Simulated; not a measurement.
# C₂H₉NO₃Si: single points with varied inputs

How do the results and run time of C₂H₉NO₃Si respond when the settings are drawn wide?

Program: an electronic-structure code, Gaussian basis. Level of theory: the settings change from run to run. These are calculated values, not measurements.

## (1) The molecule

The geometry comes from an earlier relaxation with PBE0-D4 in a triple-zeta def2 set; it is a stationary point, not always the lowest conformer.

SMILES `CN(C)[Si](O)(O)O`, 16 atoms, charge 0, spin multiplicity 1.

Atoms are counted from 1 here; the program's logs count them from 0.

Bond lengths: C1–N2 1.442 Å, C1–H8 1.100 Å, C1–H9 1.098 Å, C1–H10 1.089 Å, N2–C3 1.444 Å, N2–Si4 1.700 Å, C3–H11 1.092 Å, C3–H12 1.099 Å, C3–H13 1.098 Å, Si4–O5 1.636 Å, Si4–O6 1.641 Å, Si4–O7 1.641 Å, O5–H14 0.958 Å, O6–H15 0.958 Å, O7–H16 0.957 Å. Angles: N2–C1–H8 111.8°, N2–C1–H9 110.8°, N2–C1–H10 110.4°, H8–C1–H9 107.2°, H8–C1–H10 108.5°, H9–C1–H10 108.0°, C1–N2–C3 113.8°, C1–N2–Si4 125.0°, C3–N2–Si4 120.8°, N2–C3–H11 110.7°, N2–C3–H12 111.8°, N2–C3–H13 111.0°, H11–C3–H12 108.0°, H11–C3–H13 107.8°, H12–C3–H13 107.4°, N2–Si4–O5 111.7°, N2–Si4–O6 104.6°, N2–Si4–O7 115.8° and more.

## (2) revPBE/cc-pVDZ

Options: multiplicity 3, atoms shaken by 0.08 Å.

in.yaml

```yaml
crystal:
  periodic: [false, false, false]
  atoms:
    - {symbol: C, position_ang: [1.300565, 0.454683, 1.220099]}
    - {symbol: N, position_ang: [0.443712, -0.221648, 0.130486]}
    - {symbol: C, position_ang: [0.752927, -1.607790, -0.197231]}
    - {symbol: Si, position_ang: [-0.936868, 0.409401, -0.476075]}
    - {symbol: O, position_ang: [-1.015228, 0.104321, -2.170675]}
    - {symbol: O, position_ang: [-0.837871, 1.950944, -0.335144]}
    - {symbol: O, position_ang: [-2.356084, -0.087036, -0.022095]}
    - {symbol: H, position_ang: [1.197596, -0.090536, 2.068608]}
    - {symbol: H, position_ang: [2.148978, 0.344298, 0.933817]}
    - {symbol: H, position_ang: [0.877347, 1.377934, 1.516702]}
    - {symbol: H, position_ang: [0.065460, -1.864950, -0.971093]}
    - {symbol: H, position_ang: [0.535700, -2.262917, 0.712751]}
    - {symbol: H, position_ang: [1.947245, -1.530981, -0.687274]}
    - {symbol: H, position_ang: [-0.494422, 0.519140, -2.748273]}
    - {symbol: H, position_ang: [-1.581249, 2.630135, -0.320311]}
    - {symbol: H, position_ang: [-2.436816, -0.235573, 0.884591]}
basis:
  gaussian: {orbitals: cc-pVDZ}
magnetization: {spin_polarized: true, initial_magnetization: 2}
hamiltonian: {xc: {name: revPBE}}
output: {forces: true}
```

Run with:

```sh
dft run in.yaml --threads 2 --pin off --events-out ev --progress --plain --max-ram 32768MiB --backend cpu
```

The program printed, cut to the lines that bear on the results:

```text
Functional definition: revPBE
  name "revPBE"
  cite "Zhang & Yang, Phys. Rev. Lett. 80, 890 (1998) doi:10.1103/PhysRevLett.80.890"
  cite "Perdew, Burke & Ernzerhof, Phys. Rev. Lett. 77, 3865 (1996) doi:10.1103/PhysRevLett.77.3865"
[...]
1723 factors; their error is unknown
[...]
mean field -17719.73552185 eV, -651.1882695598 hartree, gradient 2.7e-5 eV, S^2 2.003266; 4 other end points of the search recorded, 0 dependent functions left out
[...]
reference -17719.73557915 eV, -651.1882716657 hartree; 34, 32 occupied and 113, 115 virtual orbitals, 1723 factors
Total energy: -17719.73557915 eV, -651.1882716657 hartree
Atom 0 at     1.300565     0.454683     1.220099 Å, force   -10.758551     1.114616     0.261631 eV/Å
Atom 1 at     0.443712    -0.221648     0.130486 Å, force     4.878342    -1.774872     3.193723 eV/Å
Atom 2 at     0.752927    -1.607790    -0.197231 Å, force     1.371209     0.266419     0.056715 eV/Å
Atom 3 at    -0.936868     0.409401    -0.476075 Å, force    -2.171052    -0.601873    -5.494899 eV/Å
Atom 4 at    -1.015228     0.104321    -2.170675 Å, force    -3.800757    -3.608402     4.304540 eV/Å
Atom 5 at    -0.837871     1.950944    -0.335144 Å, force     0.388603     6.469665     1.089327 eV/Å
Atom 6 at    -2.356084    -0.087036    -0.022095 Å, force    -3.446200    -1.323750    -1.850269 eV/Å
Atom 7 at     1.197596    -0.090536     2.068608 Å, force    -0.605031    -2.850402     3.313067 eV/Å
Atom 8 at     2.148978     0.344298     0.933817 Å, force    11.746657    -0.596941    -3.893697 eV/Å
Atom 9 at     0.877347     1.377934     1.516702 Å, force    -0.264060     1.904004    -0.404295 eV/Å
Atom 10 at     0.065460    -1.864950    -0.971093 Å, force    -0.754942    -0.667916    -1.241968 eV/Å
Atom 11 at     0.535700    -2.262917     0.712751 Å, force     0.470669     0.314213     0.079445 eV/Å
Atom 12 at     1.947245    -1.530981    -0.687274 Å, force    -1.261810     0.002037     0.923275 eV/Å
Atom 13 at    -0.494422     0.519140    -2.748273 Å, force     3.987076     3.232669    -4.009361 eV/Å
Atom 14 at    -1.581249     2.630135    -0.320311 Å, force     0.789905    -1.151864    -0.063514 eV/Å
Atom 15 at    -2.436816    -0.235573     0.884591 Å, force    -0.570058    -0.727602     3.736280 eV/Å
Dipole moment:     0.215595     0.358647     0.429493 e Å
```

It took 12 s on 2 threads of AMD EPYC 7R13, shared host.

Largest force 12.390 eV/Å, dipole 2.88 D, ⟨S²⟩ 2.003.

## (3) r2SCAN0/STO-3G

Set apart from the defaults: a point charge of 0.50 e beside it, D4 dispersion.

in.yaml

```yaml
crystal:
  periodic: [false, false, false]
  atoms:
    - {symbol: C, position_ang: [1.242050, 0.364178, 1.199296]}
    - {symbol: N, position_ang: [0.430823, -0.214425, 0.156705]}
    - {symbol: C, position_ang: [0.781502, -1.577470, -0.164904]}
    - {symbol: Si, position_ang: [-0.943735, 0.515576, -0.527562]}
    - {symbol: O, position_ang: [-1.077399, 0.178771, -2.122794]}
    - {symbol: O, position_ang: [-0.758720, 2.116763, -0.217098]}
    - {symbol: O, position_ang: [-2.390312, -0.025448, 0.026436]}
    - {symbol: H, position_ang: [1.151931, -0.193683, 2.142758]}
    - {symbol: H, position_ang: [2.303471, 0.356618, 0.917585]}
    - {symbol: H, position_ang: [0.949080, 1.397634, 1.379923]}
    - {symbol: H, position_ang: [0.151647, -1.957050, -0.971530]}
    - {symbol: H, position_ang: [0.663648, -2.245068, 0.700295]}
    - {symbol: H, position_ang: [1.827114, -1.648301, -0.493468]}
    - {symbol: H, position_ang: [-0.373626, 0.520697, -2.675471]}
    - {symbol: H, position_ang: [-1.559246, 2.641326, -0.261898]}
    - {symbol: H, position_ang: [-2.421229, -0.252716, 0.955826]}
basis:
  gaussian: {orbitals: STO-3G, point_charges: [{charge: 0.50, position_ang: [5.528, -0.918, -0.481]}]}
hamiltonian: {xc: {name: r2SCAN0}, dispersion: d4}
output: {forces: true}
```

Launched as before.

The program printed, cut to the lines that bear on the results:

```text
Functional definition: r2SCAN0
  name "r2SCAN0"
  cite "Bursch, Neugebauer, Ehlert & Grimme, J. Chem. Phys. 156, 134105 (2022) doi:10.1063/5.0086040"
  cite "Furness, Kaplan, Ning, Perdew & Sun, J. Phys. Chem. Lett. 11, 8208 (2020) doi:10.1021/acs.jpclett.0c02405"
  cite "Furness, Kaplan, Ning, Perdew & Sun, J. Phys. Chem. Lett. 11, 9248 (2020) doi:10.1021/acs.jpclett.0c03077"
  parent r2scan
[...]
651 factors; integrals over basis functions are off by at most 3.9e-5 eV
[...]
mean field -17503.19990017 eV, -643.2307322364 hartree, gradient 1.0e-5 eV, S^2 0.000000; 0 other end points of the search recorded, 0 dependent functions left out
[...]
reference -17503.19990609 eV, -643.2307324537 hartree; 33, 33 occupied and 15, 15 virtual orbitals, 651 factors
Total energy: -17503.31716927 eV, -643.2350417960 hartree
[...]
Atom 6 at    -2.390312    -0.025448     0.026436 Å, force    -1.093018     0.152918    -2.611775 eV/Å
Atom 7 at     1.151931    -0.193683     2.142758 Å, force     0.071795    -0.023545     0.242636 eV/Å
Atom 8 at     2.303471     0.356618     0.917585 Å, force     0.249433     0.058025     0.058071 eV/Å
Atom 9 at     0.949080     1.397634     1.379923 Å, force    -0.163762     0.323579    -0.011413 eV/Å
Atom 10 at     0.151647    -1.957050    -0.971530 Å, force    -0.167975    -0.036378    -0.200368 eV/Å
Atom 11 at     0.663648    -2.245068     0.700295 Å, force     0.039938    -0.239156     0.104923 eV/Å
Atom 12 at     1.827114    -1.648301    -0.493468 Å, force     0.205444    -0.151648    -0.067562 eV/Å
Atom 13 at    -0.373626     0.520697    -2.675471 Å, force     2.018833     1.086785    -0.976458 eV/Å
Atom 14 at    -1.559246     2.641326    -0.261898 Å, force    -2.262176     0.822694    -0.239800 eV/Å
Atom 15 at    -2.421229    -0.252716     0.955826 Å, force     0.434586    -0.464919     2.443910 eV/Å
Dipole moment:     0.032953     0.113223     0.193446 e Å
```

It took 2.6 s on 2 threads of AMD EPYC 7R13, shared host.

Largest force 3.021 eV/Å, dipole 1.09 D.

## (4) B3LYP5/aug-pcseg-2

Options: coordinates scaled by 1.12.

in.yaml

```yaml
crystal:
  periodic: [false, false, false]
  atoms:
    - {symbol: C, position_ang: [1.391096, 0.407879, 1.343211]}
    - {symbol: N, position_ang: [0.482522, -0.240156, 0.175510]}
    - {symbol: C, position_ang: [0.875283, -1.766767, -0.184693]}
    - {symbol: Si, position_ang: [-1.056983, 0.577445, -0.590869]}
    - {symbol: O, position_ang: [-1.206686, 0.200223, -2.377529]}
    - {symbol: O, position_ang: [-0.849767, 2.370775, -0.243150]}
    - {symbol: O, position_ang: [-2.677150, -0.028502, 0.029609]}
    - {symbol: H, position_ang: [1.290163, -0.216924, 2.399889]}
    - {symbol: H, position_ang: [2.579887, 0.399412, 1.027695]}
    - {symbol: H, position_ang: [1.062970, 1.565350, 1.545513]}
    - {symbol: H, position_ang: [0.169845, -2.191896, -1.088113]}
    - {symbol: H, position_ang: [0.743286, -2.514476, 0.784330]}
    - {symbol: H, position_ang: [2.046368, -1.846097, -0.552684]}
    - {symbol: H, position_ang: [-0.418461, 0.583181, -2.996527]}
    - {symbol: H, position_ang: [-1.746356, 2.958285, -0.293326]}
    - {symbol: H, position_ang: [-2.711776, -0.283042, 1.070525]}
basis:
  gaussian: {orbitals: aug-pcseg-2}
hamiltonian: {xc: {name: B3LYP5}}
```

Run with:

```sh
dft run in.yaml --threads 2 --pin off --events-out ev --progress --plain --max-ram 32768MiB --backend cuda --devices 0, --max-vram 18GiB
```

The program printed, cut to the lines that bear on the results:

```text
Functional definition: B3LYP5
  name "B3LYP5"
  cite "Stephens, Devlin, Chabalowski & Frisch, J. Phys. Chem. 98, 11623 (1994) doi:10.1021/j100096a001"
  cite "Becke, Phys. Rev. A 38, 3098 (1988) doi:10.1103/PhysRevA.38.3098"
  cite "Lee, Yang & Parr, Phys. Rev. B 37, 785 (1988) doi:10.1103/PhysRevB.37.785"
  cite "Vosko, Wilk & Nusair, Can. J. Phys. 58, 1200 (1980) doi:10.1139/p80-159"
[...]
2074 factors; their error is unknown
[...]
mean field -17728.60549382 eV, -651.5142350175 hartree, gradient 7.7e-5 eV, S^2 0.000000; 0 other end points of the search recorded, 0 dependent functions left out
reference -17728.60589108 eV, -651.5142496166 hartree; 33, 33 occupied and 500, 500 virtual orbitals, 2074 factors
Total energy: -17728.60589108 eV, -651.5142496166 hartree
```

Wall time 17 s (1 × H100 (card shared with other runs) with 2 threads of AMD EPYC 7R13, shared host); peak host memory 1.1 GiB.

## (5) revPBE0/6-31G*

Options: charge +1, multiplicity 2, D3(BJ) dispersion.

in.yaml

```yaml
crystal:
  periodic: [false, false, false]
  atoms:
    - {symbol: C, position_ang: [1.242050, 0.364178, 1.199296]}
    - {symbol: N, position_ang: [0.430823, -0.214425, 0.156705]}
    - {symbol: C, position_ang: [0.781502, -1.577470, -0.164904]}
    - {symbol: Si, position_ang: [-0.943735, 0.515576, -0.527562]}
    - {symbol: O, position_ang: [-1.077399, 0.178771, -2.122794]}
    - {symbol: O, position_ang: [-0.758720, 2.116763, -0.217098]}
    - {symbol: O, position_ang: [-2.390312, -0.025448, 0.026436]}
    - {symbol: H, position_ang: [1.151931, -0.193683, 2.142758]}
    - {symbol: H, position_ang: [2.303471, 0.356618, 0.917585]}
    - {symbol: H, position_ang: [0.949080, 1.397634, 1.379923]}
    - {symbol: H, position_ang: [0.151647, -1.957050, -0.971530]}
    - {symbol: H, position_ang: [0.663648, -2.245068, 0.700295]}
    - {symbol: H, position_ang: [1.827114, -1.648301, -0.493468]}
    - {symbol: H, position_ang: [-0.373626, 0.520697, -2.675471]}
    - {symbol: H, position_ang: [-1.559246, 2.641326, -0.261898]}
    - {symbol: H, position_ang: [-2.421229, -0.252716, 0.955826]}
basis:
  gaussian: {orbitals: "6-31G*"}
total_charge: 1
magnetization: {spin_polarized: true, initial_magnetization: 1}
hamiltonian: {xc: {name: revPBE0}, dispersion: d3bj}
output: {forces: true}
```

Run with:

```sh
dft run in.yaml --threads 2 --pin off --events-out ev --progress --plain --max-ram 32768MiB --backend cpu
```

The program printed, cut to the lines that bear on the results:

```text
Functional definition: revPBE0
  name "revPBE0"
  cite "Zhang & Yang, Phys. Rev. Lett. 80, 890 (1998) doi:10.1103/PhysRevLett.80.890"
  cite "Adamo & Barone, J. Chem. Phys. 110, 6158 (1999) doi:10.1063/1.478522"
  cite "Perdew, Burke & Ernzerhof, Phys. Rev. Lett. 77, 3865 (1996) doi:10.1103/PhysRevLett.77.3865"
[...]
1255 factors; integrals over basis functions are off by at most 8.3e-4 eV
[...]
mean field -17718.30425598 eV, -651.1356715093 hartree, gradient 5.6e-5 eV, S^2 0.754969; 0 other end points of the search recorded, 0 dependent functions left out
[...]
reference -17718.30428794 eV, -651.1356726838 hartree; 33, 32 occupied and 94, 95 virtual orbitals, 1255 factors
Total energy: -17719.09388607 eV, -651.1646898799 hartree
Atom 0 at     1.242050     0.364178     1.199296 Å, force     0.070710     1.012292     0.226360 eV/Å
[...]
Atom 6 at    -2.390312    -0.025448     0.026436 Å, force     0.995137    -0.435087     0.083041 eV/Å
Atom 7 at     1.151931    -0.193683     2.142758 Å, force    -0.088513    -0.259965    -0.157982 eV/Å
Atom 8 at     2.303471     0.356618     0.917585 Å, force    -0.019442    -0.227231    -0.126922 eV/Å
Atom 9 at     0.949080     1.397634     1.379923 Å, force    -0.098059     0.044408    -0.060145 eV/Å
Atom 10 at     0.151647    -1.957050    -0.971530 Å, force    -0.057488     0.070193    -0.031267 eV/Å
Atom 11 at     0.663648    -2.245068     0.700295 Å, force     0.050340     0.238874     0.188329 eV/Å
Atom 12 at     1.827114    -1.648301    -0.493468 Å, force     0.064292     0.202541     0.150318 eV/Å
Atom 13 at    -0.373626     0.520697    -2.675471 Å, force     0.169308     0.226318    -0.533432 eV/Å
Atom 14 at    -1.559246     2.641326    -0.261898 Å, force    -0.377288     0.298008    -0.082954 eV/Å
Atom 15 at    -2.421229    -0.252716     0.955826 Å, force    -0.451641    -0.078754     0.530549 eV/Å
Dipole moment:     0.962782    -0.365396     0.682444 e Å
```

Wall time 7 s (2 threads of AMD EPYC 7R13, shared host).

Largest force 5.489 eV/Å, ⟨S²⟩ 0.755.

## (6) wPBEh/def2-SVP

Options: atoms shaken by 0.08 Å, a grid of angular degree 47.

in.yaml

```yaml
crystal:
  periodic: [false, false, false]
  atoms:
    - {symbol: C, position_ang: [1.317180, 0.440899, 1.243651]}
    - {symbol: N, position_ang: [0.501682, -0.095900, 0.140124]}
    - {symbol: C, position_ang: [0.992291, -1.474562, -0.153044]}
    - {symbol: Si, position_ang: [-0.963056, 0.586013, -0.693382]}
    - {symbol: O, position_ang: [-0.988730, 0.131828, -2.004411]}
    - {symbol: O, position_ang: [-0.805644, 2.032326, -0.282644]}
    - {symbol: O, position_ang: [-2.445671, -0.043073, 0.094229]}
    - {symbol: H, position_ang: [1.222938, -0.145201, 2.092629]}
    - {symbol: H, position_ang: [2.334620, 0.429828, 0.888392]}
    - {symbol: H, position_ang: [1.058905, 1.369946, 1.355676]}
    - {symbol: H, position_ang: [0.304071, -2.077187, -0.928197]}
    - {symbol: H, position_ang: [0.705949, -2.244420, 0.779736]}
    - {symbol: H, position_ang: [1.741591, -1.616823, -0.536806]}
    - {symbol: H, position_ang: [-0.495883, 0.424976, -2.665069]}
    - {symbol: H, position_ang: [-1.546066, 2.526592, -0.323089]}
    - {symbol: H, position_ang: [-2.404253, -0.110129, 1.016811]}
basis:
  gaussian: {orbitals: def2-SVP, final_grid: {core_spheres: 20, valence_spheres: 16, degree: 47}}
hamiltonian: {xc: {name: wPBEh}}
output: {forces: true}
```

Launched as before.

The program printed, cut to the lines that bear on the results:

```text
Functional definition: wPBEh
  name "wPBEh"
  cite "Heyd, Scuseria & Ernzerhof, J. Chem. Phys. 118, 8207 (2003) doi:10.1063/1.1564060"
  cite "Krukau, Vydrov, Izmaylov & Scuseria, J. Chem. Phys. 125, 224106 (2006) doi:10.1063/1.2404663"
  cite "Heyd & Scuseria, J. Chem. Phys. 120, 7274 (2004) doi:10.1063/1.1668634"
  cite "Ernzerhof & Perdew, J. Chem. Phys. 109, 3313 (1998) doi:10.1063/1.476928"
  cite "Perdew, Burke & Ernzerhof, Phys. Rev. Lett. 77, 3865 (1996) doi:10.1103/PhysRevLett.77.3865"
  parent pbe
[...]
1449 factors; integrals over basis functions are off by at most 1.4e-3 eV
126 factors; integrals over basis functions are off by at most 2.4e-7 eV
[...]
mean field -17704.89808781 eV, -650.6430039160 hartree, gradient 2.0e-5 eV, S^2 0.000000; 0 other end points of the search recorded, 0 dependent functions left out
[...]
Atom 6 at    -2.445671    -0.043073     0.094229 Å, force     1.654522     1.094405    -3.836228 eV/Å
Atom 7 at     1.222938    -0.145201     2.092629 Å, force    -0.191358    -1.309763     2.368683 eV/Å
Atom 8 at     2.334620     0.429828     0.888392 Å, force     1.086542     0.001126     0.164781 eV/Å
Atom 9 at     1.058905     1.369946     1.355676 Å, force    -1.646852     6.043208     1.280833 eV/Å
Atom 10 at     0.304071    -2.077187    -0.928197 Å, force     0.751334     1.699276     1.167453 eV/Å
Atom 11 at     0.705949    -2.244420     0.779736 Å, force     1.514140     1.867245    -1.848880 eV/Å
Atom 12 at     1.741591    -1.616823    -0.536806 Å, force    16.414568    -2.190077    -6.923659 eV/Å
Atom 13 at    -0.495883     0.424976    -2.665069 Å, force     3.266243     1.617250    -4.885084 eV/Å
Atom 14 at    -1.546066     2.526592    -0.323089 Å, force    -3.869225     3.100864     0.027999 eV/Å
Atom 15 at    -2.404253    -0.110129     1.016811 Å, force     0.365492    -0.077625     2.058332 eV/Å
Dipole moment:     0.142425     0.382728    -0.271998 e Å
```

It took 7 s on 2 threads of AMD EPYC 7R13, shared host.

Largest force 21.588 eV/Å, dipole 2.36 D.

## (7) RPBE/def2-TZVPD

Set apart from the defaults: coordinates scaled by 0.92, D3(BJ) dispersion.

in.yaml

```yaml
crystal:
  periodic: [false, false, false]
  atoms:
    - {symbol: C, position_ang: [1.142686, 0.335043, 1.103352]}
    - {symbol: N, position_ang: [0.396357, -0.197271, 0.144169]}
    - {symbol: C, position_ang: [0.718982, -1.451273, -0.151712]}
    - {symbol: Si, position_ang: [-0.868236, 0.474330, -0.485357]}
    - {symbol: O, position_ang: [-0.991207, 0.164469, -1.952970]}
    - {symbol: O, position_ang: [-0.698023, 1.947422, -0.199730]}
    - {symbol: O, position_ang: [-2.199087, -0.023412, 0.024321]}
    - {symbol: H, position_ang: [1.059777, -0.178188, 1.971337]}
    - {symbol: H, position_ang: [2.119193, 0.328089, 0.844178]}
    - {symbol: H, position_ang: [0.873154, 1.285823, 1.269529]}
    - {symbol: H, position_ang: [0.139516, -1.800486, -0.893807]}
    - {symbol: H, position_ang: [0.610556, -2.065463, 0.644271]}
    - {symbol: H, position_ang: [1.680945, -1.516437, -0.453991]}
    - {symbol: H, position_ang: [-0.343736, 0.479041, -2.461433]}
    - {symbol: H, position_ang: [-1.434506, 2.430020, -0.240946]}
    - {symbol: H, position_ang: [-2.227530, -0.232499, 0.879360]}
basis:
  gaussian: {orbitals: def2-TZVPD}
hamiltonian: {xc: {name: RPBE}, dispersion: d3bj}
output: {forces: true}
```

Run with:

```sh
dft run in.yaml --threads 2 --pin off --events-out ev --progress --plain --max-ram 32768MiB --backend cuda --devices 0, --max-vram 18GiB
```

The program printed, cut to the lines that bear on the results:

```text
Functional definition: RPBE
  name "RPBE"
  cite "Hammer, Hansen & Nørskov, Phys. Rev. B 59, 7413 (1999) doi:10.1103/PhysRevB.59.7413"
  cite "Perdew, Burke & Ernzerhof, Phys. Rev. Lett. 77, 3865 (1996) doi:10.1103/PhysRevLett.77.3865"
[...]
1813 factors; their error is unknown
[...]
mean field -17732.71662005 eV, -651.6653161198 hartree, gradient 2.2e-5 eV, S^2 0.000000; 0 other end points of the search recorded, 0 dependent functions left out
[...]
reference -17732.71668194 eV, -651.6653183943 hartree; 33, 33 occupied and 322, 322 virtual orbitals, 1813 factors
Total energy: -17734.77906414 eV, -651.7411095420 hartree
Atom 0 at     1.142686     0.335043     1.103352 Å, force     0.862732     0.757227     1.204812 eV/Å
Atom 1 at     0.396357    -0.197271     0.144169 Å, force     0.370686     0.407033    -0.284792 eV/Å
[...]
Atom 6 at    -2.199087    -0.023412     0.024321 Å, force    -5.980783    -1.104228    -2.580028 eV/Å
Atom 7 at     1.059777    -0.178188     1.971337 Å, force    -0.186668    -1.956030     3.574774 eV/Å
Atom 8 at     2.119193     0.328089     0.844178 Å, force     4.007531     0.046337    -0.838706 eV/Å
Atom 9 at     0.873154     1.285823     1.269529 Å, force    -0.879130     3.849472     0.886604 eV/Å
Atom 10 at     0.139516    -1.800486    -0.893807 Å, force    -2.219068    -1.646664    -2.976621 eV/Å
Atom 11 at     0.610556    -2.065463     0.644271 Å, force    -0.358783    -2.618621     3.107344 eV/Å
Atom 12 at     1.680945    -1.516437    -0.453991 Å, force     3.868330    -0.480123    -1.230534 eV/Å
Atom 13 at    -0.343736     0.479041    -2.461433 Å, force     4.078310     1.889690    -3.736771 eV/Å
Atom 14 at    -1.434506     2.430020    -0.240946 Å, force    -4.619538     3.561031    -0.169197 eV/Å
Atom 15 at    -2.227530    -0.232499     0.879360 Å, force    -0.658426    -1.486387     5.639249 eV/Å
Dipole moment:     0.153790     0.087609     0.195983 e Å
```

It took 15 s on 1 × H100 (card shared with other runs) with 2 threads of AMD EPYC 7R13, shared host; peak host memory 0.86 GiB.

Largest force 6.752 eV/Å, dipole 1.27 D.

[end of part 1 of 2]
